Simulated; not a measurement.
**GaNHCl (triplet): PBE, r2SCAN, PBE0, B3LYP, CAM-B3LYP over vertical spin and charge gaps and displaced geometries, cc-pVDZ**

How well do these functionals follow the top wave-function level for GaNHCl (triplet) over vertical spin and charge gaps and displaced geometries?

Method: cc-pVDZ, all electrons in the functionals; program: unnamed code, Gaussian basis.

The runs, in order: PBE, r2SCAN, PBE0, B3LYP, CAM-B3LYP, at charge 0, triplet; charge 0, singlet; charge 0, quintet; charge 1, doublet; charge 1, quartet; displaced geometry v1; displaced geometry v2 (not every functional at every point).

24 further runs of the same task are left out: 6 for a known fault of the program, 4 that didn't finish, 14 set aside as unsound or not needed. Runs told in other sessions of the task aren't counted.

## 1. The system

The geometry is a PBE0/def2-TZVP stationary point (not a proven minimum). No spin-orbit coupling is included. The filled d shell of Ga may be among the frozen orbitals whatever the setting's name suggests.

4 atoms, charge 0, spin multiplicity 3.

Atoms are counted from 1 here; the program's logs count them from 0.

Bond lengths: Cl1–Ga3 2.172 Å, N2–Ga3 1.943 Å, N2–H4 1.029 Å. Angles: Ga3–N2–H4 109.6°, Cl1–Ga3–N2 113.6°.

No dispersion term is added. B3LYP takes the VWN-RPA correlation.

The geometry shown and the zero of energy belong to the point charge 0, triplet. The yardstick, UCCSDT(Q), and other wave-function levels (R restricted, U unrestricted, valence and pair active spaces) come from earlier runs.

## 2. PBE, charge 0, triplet

Contents of in.yaml:

```yaml
crystal:
  periodic: [false, false, false]
  atoms:
    - {symbol: Cl, position_ang: [0.000000, 0.334515, 1.618034]}
    - {symbol: N, position_ang: [0.000000, 1.033293, -1.756376]}
    - {symbol: Ga, position_ang: [0.000000, -0.386699, -0.430861]}
    - {symbol: H, position_ang: [0.000000, 0.624237, -2.700788]}
basis:
  gaussian: {orbitals: cc-pVDZ}
magnetization: {spin_polarized: true, initial_magnetization: 2}
hamiltonian: {xc: {name: PBE}}
output: {orbitals: {seedname: orbitals}}
```

Command:

```
> dft run in.yaml --threads 1 --pin off --events-out ev --progress --plain --max-ram 2393MiB
```

The log of the run, shortened:

```text
Functional definition: PBE
  name "PBE"
  cite "Perdew, Burke & Ernzerhof, Phys. Rev. Lett. 77, 3865 (1996) doi:10.1103/PhysRevLett.77.3865"
  parent pbe
[...]
698 factors; integrals over basis functions are off by at most 1.4e-3 eV
[...]
mean field -66390.35838861 eV, -2439.8006697803 hartree, gradient 4.3e-5 eV, S^2 2.005474; 3 other end points of the search recorded, 0 dependent functions left out
reference -66390.35842126 eV, -2439.8006709803 hartree; 29, 27 occupied and 35, 37 virtual orbitals, 698 factors
Total energy: -66390.35842126 eV, -2439.8006709803 hartree
```

It took 3.7 s on 1 thread of Arm Neoverse V2, shared host.

From the report: ⟨S²⟩ of the determinant 2.005 (pure triplet: 2.00).

## 3. PBE, charge 0, singlet

in.yaml, as its differences from that of step 2:

```diff
@@ -9,3 +9,3 @@
   gaussian: {orbitals: cc-pVDZ}
-magnetization: {spin_polarized: true, initial_magnetization: 2}
+magnetization: {spin_polarized: true, initial_magnetization: 0}
 hamiltonian: {xc: {name: PBE}}
```

Same command.

The log of the run, shortened:

```text
Functional definition: PBE
  name "PBE"
  cite "Perdew, Burke & Ernzerhof, Phys. Rev. Lett. 77, 3865 (1996) doi:10.1103/PhysRevLett.77.3865"
  parent pbe
[...]
698 factors; integrals over basis functions are off by at most 1.4e-3 eV
[...]
mean field -66390.58457290 eV, -2439.8089818997 hartree, gradient 1.9e-5 eV, S^2 0.406781; 13 other end points of the search recorded, 0 dependent functions left out
reference -66390.58460515 eV, -2439.8089830848 hartree; 28, 28 occupied and 36, 36 virtual orbitals, 698 factors
Total energy: -66390.58460515 eV, -2439.8089830848 hartree
```

Run time: 12 s. Hardware: 1 thread of Arm Neoverse V2, shared host.

From the report: ⟨S²⟩ of the determinant 0.407 (pure singlet: 0.00).

From charge 0, triplet: -5.2 kcal/mol.

## 4. PBE, charge 0, quintet

in.yaml, as its differences from that of step 3:

```diff
@@ -9,3 +9,3 @@
   gaussian: {orbitals: cc-pVDZ}
-magnetization: {spin_polarized: true, initial_magnetization: 0}
+magnetization: {spin_polarized: true, initial_magnetization: 4}
 hamiltonian: {xc: {name: PBE}}
```

Launched as before.

The log of the run, shortened:

```text
Functional definition: PBE
  name "PBE"
  cite "Perdew, Burke & Ernzerhof, Phys. Rev. Lett. 77, 3865 (1996) doi:10.1103/PhysRevLett.77.3865"
  parent pbe
[...]
698 factors; integrals over basis functions are off by at most 1.4e-3 eV
[...]
mean field -66385.23208462 eV, -2439.6122815832 hartree, gradient 2.3e-6 eV, S^2 6.005769; 14 other end points of the search recorded, 0 dependent functions left out
reference -66385.23212172 eV, -2439.6122829469 hartree; 30, 26 occupied and 34, 38 virtual orbitals, 698 factors
Total energy: -66385.23212172 eV, -2439.6122829469 hartree
```

Wall time 19 s (1 thread of Arm Neoverse V2, shared host).

From the report: ⟨S²⟩ of the determinant 6.006 (pure quintet: 6.00).

From charge 0, triplet: +118.2 kcal/mol.

## 5. PBE, charge 1, doublet

in.yaml, as its differences from that of step 4:

```diff
@@ -9,3 +9,4 @@
   gaussian: {orbitals: cc-pVDZ}
-magnetization: {spin_polarized: true, initial_magnetization: 4}
+total_charge: 1
+magnetization: {spin_polarized: true, initial_magnetization: 1}
 hamiltonian: {xc: {name: PBE}}
```

Same command.

The log of the run, shortened:

```text
Functional definition: PBE
  name "PBE"
  cite "Perdew, Burke & Ernzerhof, Phys. Rev. Lett. 77, 3865 (1996) doi:10.1103/PhysRevLett.77.3865"
  parent pbe
[...]
698 factors; integrals over basis functions are off by at most 1.4e-3 eV
[...]
mean field -66381.93020586 eV, -2439.4909397769 hartree, gradient 1.4e-5 eV, S^2 0.779760; 6 other end points of the search recorded, 0 dependent functions left out
reference -66381.93023782 eV, -2439.4909409514 hartree; 28, 27 occupied and 36, 37 virtual orbitals, 698 factors
Total energy: -66381.93023782 eV, -2439.4909409514 hartree
```

Run time: 8.5 s. Hardware: 1 thread of Arm Neoverse V2, shared host.

From the report: ⟨S²⟩ of the determinant 0.780 (pure doublet: 0.75).

From charge 0, triplet: +194.4 kcal/mol.

## 6. PBE, charge 1, quartet

in.yaml, as its differences from that of step 5:

```diff
@@ -10,3 +10,3 @@
 total_charge: 1
-magnetization: {spin_polarized: true, initial_magnetization: 1}
+magnetization: {spin_polarized: true, initial_magnetization: 3}
 hamiltonian: {xc: {name: PBE}}
```

The command is unchanged.

The log of the run, shortened:

```text
Functional definition: PBE
  name "PBE"
  cite "Perdew, Burke & Ernzerhof, Phys. Rev. Lett. 77, 3865 (1996) doi:10.1103/PhysRevLett.77.3865"
  parent pbe
[...]
698 factors; integrals over basis functions are off by at most 1.4e-3 eV
[...]
mean field -66379.94453859 eV, -2439.4179678508 hartree, gradient 8.0e-6 eV, S^2 3.756242; 12 other end points of the search recorded, 0 dependent functions left out
reference -66379.94457022 eV, -2439.4179690131 hartree; 29, 26 occupied and 35, 38 virtual orbitals, 698 factors
Total energy: -66379.94457022 eV, -2439.4179690131 hartree
```

Wall time 13 s (1 thread of Arm Neoverse V2, shared host).

From the report: ⟨S²⟩ of the determinant 3.756 (pure quartet: 3.75).

From charge 0, triplet: +240.1 kcal/mol.

## 7. PBE, displaced geometry v1

Contents of in.yaml:

```yaml
crystal:
  periodic: [false, false, false]
  atoms:
    - {symbol: Cl, position_ang: [-0.026777, 0.311520, 1.650725]}
    - {symbol: N, position_ang: [-0.027610, 0.994155, -1.734838]}
    - {symbol: Ga, position_ang: [0.020354, -0.366527, -0.451936]}
    - {symbol: H, position_ang: [-0.082423, 0.581595, -2.692061]}
basis:
  gaussian: {orbitals: cc-pVDZ}
magnetization: {spin_polarized: true, initial_magnetization: 2}
hamiltonian: {xc: {name: PBE}}
output: {orbitals: {seedname: orbitals}}
```

Launched as before.

The log of the run, shortened:

```text
Functional definition: PBE
  name "PBE"
  cite "Perdew, Burke & Ernzerhof, Phys. Rev. Lett. 77, 3865 (1996) doi:10.1103/PhysRevLett.77.3865"
  parent pbe
[...]
699 factors; integrals over basis functions are off by at most 1.5e-3 eV
[...]
mean field -66390.30625513 eV, -2439.7987539103 hartree, gradient 2.0e-5 eV, S^2 2.004858; 4 other end points of the search recorded, 0 dependent functions left out
reference -66390.30628790 eV, -2439.7987551145 hartree; 29, 27 occupied and 35, 37 virtual orbitals, 699 factors
Total energy: -66390.30628790 eV, -2439.7987551145 hartree
```

Wall time 2.9 s (1 thread of Arm Neoverse V2, shared host).

From the report: ⟨S²⟩ of the determinant 2.005 (pure triplet: 2.00).

From charge 0, triplet: +1.2 kcal/mol.

## 8. PBE, displaced geometry v2

Contents of in.yaml:

```yaml
crystal:
  periodic: [false, false, false]
  atoms:
    - {symbol: Cl, position_ang: [0.070453, 0.348156, 1.614522]}
    - {symbol: N, position_ang: [-0.094421, 1.055308, -1.748295]}
    - {symbol: Ga, position_ang: [-0.017800, -0.397108, -0.430960]}
    - {symbol: H, position_ang: [0.065308, 0.558559, -2.682673]}
basis:
  gaussian: {orbitals: cc-pVDZ}
magnetization: {spin_polarized: true, initial_magnetization: 2}
hamiltonian: {xc: {name: PBE}}
output: {orbitals: {seedname: orbitals}}
```

Same command.

The log of the run, shortened:

```text
Functional definition: PBE
  name "PBE"
  cite "Perdew, Burke & Ernzerhof, Phys. Rev. Lett. 77, 3865 (1996) doi:10.1103/PhysRevLett.77.3865"
  parent pbe
[...]
700 factors; integrals over basis functions are off by at most 4.2e-4 eV
[...]
mean field -66390.36723440 eV, -2439.8009948571 hartree, gradient 6.8e-6 eV, S^2 2.005862; 0 other end points of the search recorded, 0 dependent functions left out
reference -66390.36726698 eV, -2439.8009960543 hartree; 29, 27 occupied and 35, 37 virtual orbitals, 700 factors
Total energy: -66390.36726698 eV, -2439.8009960543 hartree
```

Wall time 2 s (1 thread of Arm Neoverse V2, shared host).

From the report: ⟨S²⟩ of the determinant 2.006 (pure triplet: 2.00).

From charge 0, triplet: -0.2 kcal/mol.

## 9. r2SCAN, charge 0, triplet

Contents of in.yaml:

```yaml
crystal:
  periodic: [false, false, false]
  atoms:
    - {symbol: Cl, position_ang: [0.000000, 0.334515, 1.618034]}
    - {symbol: N, position_ang: [0.000000, 1.033293, -1.756376]}
    - {symbol: Ga, position_ang: [0.000000, -0.386699, -0.430861]}
    - {symbol: H, position_ang: [0.000000, 0.624237, -2.700788]}
basis:
  gaussian: {orbitals: cc-pVDZ}
magnetization: {spin_polarized: true, initial_magnetization: 2}
hamiltonian: {xc: {name: r2SCAN}}
output: {forces: true}
```

Launched as before.

The log of the run:

```text
Functional definition: r2SCAN
  name "r2SCAN"
  cite "Furness, Kaplan, Ning, Perdew & Sun, J. Phys. Chem. Lett. 11, 8208 (2020) doi:10.1021/acs.jpclett.0c02405"
  cite "Furness, Kaplan, Ning, Perdew & Sun, J. Phys. Chem. Lett. 11, 9248 (2020) doi:10.1021/acs.jpclett.0c03077"
  parent r2scan
  parameter k0 = 0.174
  parameter k1 = 0.065
  parameter a1 = 4.9479
  exchange = r2scan_x(k0 = k0, k1 = k1, a1 = a1)
  correlation = r2scan_c
698 factors; integrals over basis functions are off by at most 1.4e-3 eV
mean field evaluation 1: about -66387.3175 eV, gradient 5.1e1 eV
mean field evaluation 2: about -66247.8591 eV, gradient 1.1e2 eV
mean field evaluation 4: about -66402.4831 eV, gradient 1.1e1 eV
mean field evaluation 8: about -66403.3584 eV, gradient 8.9e-2 eV
mean field evaluation 16: about -66403.3563 eV, gradient 4.6e-5 eV
mean field -66403.35629908 eV, -2440.2783341796 hartree, gradient 4.7e-5 eV, S^2 2.012437; 1 other end points of the search recorded, 0 dependent functions left out
the calculation of the forces begins
reference -66403.35631068 eV, -2440.2783346060 hartree; 29, 27 occupied and 35, 37 virtual orbitals, 698 factors
Total energy: -66403.35631068 eV, -2440.2783346060 hartree
Atom 0 at     0.000000     0.334515     1.618034 Å, force    -0.000000     0.137971     0.265656 eV/Å
Atom 1 at     0.000000     1.033293    -1.756376 Å, force     0.000000     0.345159     0.321997 eV/Å
Atom 2 at     0.000000    -0.386699    -0.430861 Å, force     0.000000    -0.304166    -0.174751 eV/Å
Atom 3 at     0.000000     0.624237    -2.700788 Å, force     0.000000    -0.178964    -0.412902 eV/Å
Dipole moment:    -0.000000    -0.290239    -0.573074 e Å
```

Wall time 6 s (1 thread of Arm Neoverse V2, shared host).

From the report: ⟨S²⟩ of the determinant 2.012 (pure triplet: 2.00).

## 10. r2SCAN, charge 0, singlet

in.yaml, as its differences from that of step 9:

```diff
@@ -9,4 +9,3 @@
   gaussian: {orbitals: cc-pVDZ}
-magnetization: {spin_polarized: true, initial_magnetization: 2}
+magnetization: {spin_polarized: true, initial_magnetization: 0}
 hamiltonian: {xc: {name: r2SCAN}}
-output: {forces: true}
```

Same command.

The log of the run, shortened:

```text
Functional definition: r2SCAN
  name "r2SCAN"
  cite "Furness, Kaplan, Ning, Perdew & Sun, J. Phys. Chem. Lett. 11, 8208 (2020) doi:10.1021/acs.jpclett.0c02405"
  cite "Furness, Kaplan, Ning, Perdew & Sun, J. Phys. Chem. Lett. 11, 9248 (2020) doi:10.1021/acs.jpclett.0c03077"
  parent r2scan
[...]
698 factors; integrals over basis functions are off by at most 1.4e-3 eV
[...]
mean field -66403.30042675 eV, -2440.2762809094 hartree, gradient 4.3e-6 eV, S^2 0.580291; 14 other end points of the search recorded, 0 dependent functions left out
reference -66403.30043855 eV, -2440.2762813432 hartree; 28, 28 occupied and 36, 36 virtual orbitals, 698 factors
Total energy: -66403.30043855 eV, -2440.2762813432 hartree
```

Wall time 45 s (1 thread of Arm Neoverse V2, shared host).

From the report: ⟨S²⟩ of the determinant 0.580 (pure singlet: 0.00). The determinant of r2SCAN (⟨S²⟩ 0.58) is far from a pure spin state, so its energy mixes those of several spin states; that is harmless only where they are near-degenerate.

From charge 0, triplet: +1.3 kcal/mol.

## 11. r2SCAN, charge 0, quintet

in.yaml, as its differences from that of step 10:

```diff
@@ -9,3 +9,4 @@
   gaussian: {orbitals: cc-pVDZ}
-magnetization: {spin_polarized: true, initial_magnetization: 0}
+magnetization: {spin_polarized: true, initial_magnetization: 4}
 hamiltonian: {xc: {name: r2SCAN}}
+output: {forces: true}
```

Same command.

The log of the run:

```text
Functional definition: r2SCAN
  name "r2SCAN"
  cite "Furness, Kaplan, Ning, Perdew & Sun, J. Phys. Chem. Lett. 11, 8208 (2020) doi:10.1021/acs.jpclett.0c02405"
  cite "Furness, Kaplan, Ning, Perdew & Sun, J. Phys. Chem. Lett. 11, 9248 (2020) doi:10.1021/acs.jpclett.0c03077"
  parent r2scan
  parameter k0 = 0.174
  parameter k1 = 0.065
  parameter a1 = 4.9479
  exchange = r2scan_x(k0 = k0, k1 = k1, a1 = a1)
  correlation = r2scan_c
698 factors; integrals over basis functions are off by at most 1.4e-3 eV
mean field evaluation 1: about -66376.8039 eV, gradient 5.5e1 eV
mean field evaluation 2: about -66210.2479 eV, gradient 1.2e2 eV
mean field evaluation 4: about -66397.2338 eV, gradient 1.3e1 eV
mean field evaluation 8: about -66393.6927 eV, gradient 2.1e1 eV
mean field evaluation 16: about -66398.3760 eV, gradient 6.8e-2 eV
mean field evaluation 32: about -66398.3761 eV, gradient 9.7e-6 eV
mean field evaluation 64: about -66398.3761 eV, gradient 7.1e-5 eV
mean field evaluation 96: about -66397.0486 eV, gradient 1.1e0 eV
mean field evaluation 128: about -66398.3570 eV, gradient 4.1e-1 eV
mean field evaluation 160: about -66398.3761 eV, gradient 6.7e-9 eV
mean field -66398.37609215 eV, -2440.0953149508 hartree, gradient 6.7e-9 eV, S^2 6.011024; 9 other end points of the search recorded, 0 dependent functions left out
the calculation of the forces begins
reference -66398.37610559 eV, -2440.0953154445 hartree; 30, 26 occupied and 34, 38 virtual orbitals, 698 factors
Total energy: -66398.37610559 eV, -2440.0953154445 hartree
Atom 0 at     0.000000     0.334515     1.618034 Å, force     0.000000     0.417430     0.686453 eV/Å
Atom 1 at     0.000000     1.033293    -1.756376 Å, force     0.000000     1.952589    -1.566060 eV/Å
Atom 2 at     0.000000    -0.386699    -0.430861 Å, force    -0.000000    -2.718332     1.665856 eV/Å
Atom 3 at     0.000000     0.624237    -2.700788 Å, force    -0.000000     0.348313    -0.786248 eV/Å
Dipole moment:    -0.000000     0.248844    -0.913094 e Å
```

Wall time 48 s (1 thread of Arm Neoverse V2, shared host).

From the report: ⟨S²⟩ of the determinant 6.011 (pure quintet: 6.00).

From charge 0, triplet: +114.8 kcal/mol.

## 12. r2SCAN, charge 1, doublet

in.yaml, as its differences from that of step 11:

```diff
@@ -9,3 +9,4 @@
   gaussian: {orbitals: cc-pVDZ}
-magnetization: {spin_polarized: true, initial_magnetization: 4}
+total_charge: 1
+magnetization: {spin_polarized: true, initial_magnetization: 1}
 hamiltonian: {xc: {name: r2SCAN}}
```

Launched as before.

The log of the run:

```text
Functional definition: r2SCAN
  name "r2SCAN"
  cite "Furness, Kaplan, Ning, Perdew & Sun, J. Phys. Chem. Lett. 11, 8208 (2020) doi:10.1021/acs.jpclett.0c02405"
  cite "Furness, Kaplan, Ning, Perdew & Sun, J. Phys. Chem. Lett. 11, 9248 (2020) doi:10.1021/acs.jpclett.0c03077"
  parent r2scan
  parameter k0 = 0.174
  parameter k1 = 0.065
  parameter a1 = 4.9479
  exchange = r2scan_x(k0 = k0, k1 = k1, a1 = a1)
  correlation = r2scan_c
698 factors; integrals over basis functions are off by at most 1.4e-3 eV
mean field evaluation 1: about -66363.3543 eV, gradient 7.0e1 eV
mean field evaluation 2: about -66161.6160 eV, gradient 1.3e2 eV
mean field evaluation 4: about -66386.6712 eV, gradient 3.2e1 eV
mean field evaluation 8: about -66394.6404 eV, gradient 1.2e0 eV
mean field evaluation 16: about -66394.6560 eV, gradient 9.7e-3 eV
mean field -66394.65595754 eV, -2439.9586025254 hartree, gradient 4.3e-5 eV, S^2 0.831647; 2 other end points of the search recorded, 0 dependent functions left out
the calculation of the forces begins
reference -66394.65596940 eV, -2439.9586029614 hartree; 28, 27 occupied and 36, 37 virtual orbitals, 698 factors
Total energy: -66394.65596940 eV, -2439.9586029614 hartree
Atom 0 at     0.000000     0.334515     1.618034 Å, force    -0.000000    -1.013563    -1.130476 eV/Å
Atom 1 at     0.000000     1.033293    -1.756376 Å, force    -0.000000    -1.188891     0.666806 eV/Å
Atom 2 at     0.000000    -0.386699    -0.430861 Å, force     0.000000     2.101402     1.316065 eV/Å
Atom 3 at     0.000000     0.624237    -2.700788 Å, force     0.000000     0.101052    -0.852395 eV/Å
Dipole moment:    -0.000000    -0.482397    -0.901859 e Å
```

It took 7 s on 1 thread of Arm Neoverse V2, shared host.

From the report: ⟨S²⟩ of the determinant 0.832 (pure doublet: 0.75).

From charge 0, triplet: +200.6 kcal/mol.

## 13. r2SCAN, charge 1, quartet

in.yaml, as its differences from that of step 12:

```diff
@@ -10,4 +10,3 @@
 total_charge: 1
-magnetization: {spin_polarized: true, initial_magnetization: 1}
+magnetization: {spin_polarized: true, initial_magnetization: 3}
 hamiltonian: {xc: {name: r2SCAN}}
-output: {forces: true}
```

Same command.

The log of the run, shortened:

```text
Functional definition: r2SCAN
  name "r2SCAN"
  cite "Furness, Kaplan, Ning, Perdew & Sun, J. Phys. Chem. Lett. 11, 8208 (2020) doi:10.1021/acs.jpclett.0c02405"
  cite "Furness, Kaplan, Ning, Perdew & Sun, J. Phys. Chem. Lett. 11, 9248 (2020) doi:10.1021/acs.jpclett.0c03077"
  parent r2scan
[...]
698 factors; integrals over basis functions are off by at most 1.4e-3 eV
[...]
mean field -66392.84292729 eV, -2439.8919748925 hartree, gradient 7.9e-6 eV, S^2 3.762604; 10 other end points of the search recorded, 0 dependent functions left out
reference -66392.84293868 eV, -2439.8919753113 hartree; 29, 26 occupied and 35, 38 virtual orbitals, 698 factors
Total energy: -66392.84293868 eV, -2439.8919753113 hartree
```

Wall time 47 s (1 thread of Arm Neoverse V2, shared host).

From the report: ⟨S²⟩ of the determinant 3.763 (pure quartet: 3.75).

From charge 0, triplet: +242.4 kcal/mol.

## 14. r2SCAN, displaced geometry v1

Contents of in.yaml:

```yaml
crystal:
  periodic: [false, false, false]
  atoms:
    - {symbol: Cl, position_ang: [-0.026777, 0.311520, 1.650725]}
    - {symbol: N, position_ang: [-0.027610, 0.994155, -1.734838]}
    - {symbol: Ga, position_ang: [0.020354, -0.366527, -0.451936]}
    - {symbol: H, position_ang: [-0.082423, 0.581595, -2.692061]}
basis:
  gaussian: {orbitals: cc-pVDZ}
magnetization: {spin_polarized: true, initial_magnetization: 2}
hamiltonian: {xc: {name: r2SCAN}}
output: {forces: true}
```

Launched as before.

The log of the run:

```text
Functional definition: r2SCAN
  name "r2SCAN"
  cite "Furness, Kaplan, Ning, Perdew & Sun, J. Phys. Chem. Lett. 11, 8208 (2020) doi:10.1021/acs.jpclett.0c02405"
  cite "Furness, Kaplan, Ning, Perdew & Sun, J. Phys. Chem. Lett. 11, 9248 (2020) doi:10.1021/acs.jpclett.0c03077"
  parent r2scan
  parameter k0 = 0.174
  parameter k1 = 0.065
  parameter a1 = 4.9479
  exchange = r2scan_x(k0 = k0, k1 = k1, a1 = a1)
  correlation = r2scan_c
699 factors; integrals over basis functions are off by at most 1.5e-3 eV
mean field evaluation 1: about -66385.7891 eV, gradient 5.2e1 eV
mean field evaluation 2: about -66242.7391 eV, gradient 1.1e2 eV
mean field evaluation 4: about -66402.3379 eV, gradient 1.2e1 eV
mean field evaluation 8: about -66403.3110 eV, gradient 9.0e-2 eV
mean field evaluation 16: about -66403.3082 eV, gradient 2.5e-4 eV
mean field -66403.30815183 eV, -2440.2765648007 hartree, gradient 1.7e-5 eV, S^2 2.010779; 2 other end points of the search recorded, 0 dependent functions left out
the calculation of the forces begins
reference -66403.30816348 eV, -2440.2765652292 hartree; 29, 27 occupied and 35, 37 virtual orbitals, 699 factors
Total energy: -66403.30816348 eV, -2440.2765652292 hartree
Atom 0 at    -0.026777     0.311520     1.650725 Å, force     0.001128     0.012406    -0.198324 eV/Å
Atom 1 at    -0.027610     0.994155    -1.734838 Å, force    -0.044730     0.826051    -0.944960 eV/Å
Atom 2 at     0.020354    -0.366527    -0.451936 Å, force     0.034231    -0.945538     0.988524 eV/Å
Atom 3 at    -0.082423     0.581595    -2.692061 Å, force     0.009371     0.107081     0.154760 eV/Å
Dipole moment:    -0.001250    -0.274893    -0.632748 e Å
```

It took 7 s on 1 thread of Arm Neoverse V2, shared host.

From the report: ⟨S²⟩ of the determinant 2.011 (pure triplet: 2.00).

From charge 0, triplet: +1.1 kcal/mol.

(Continued in part 2 of 3.)
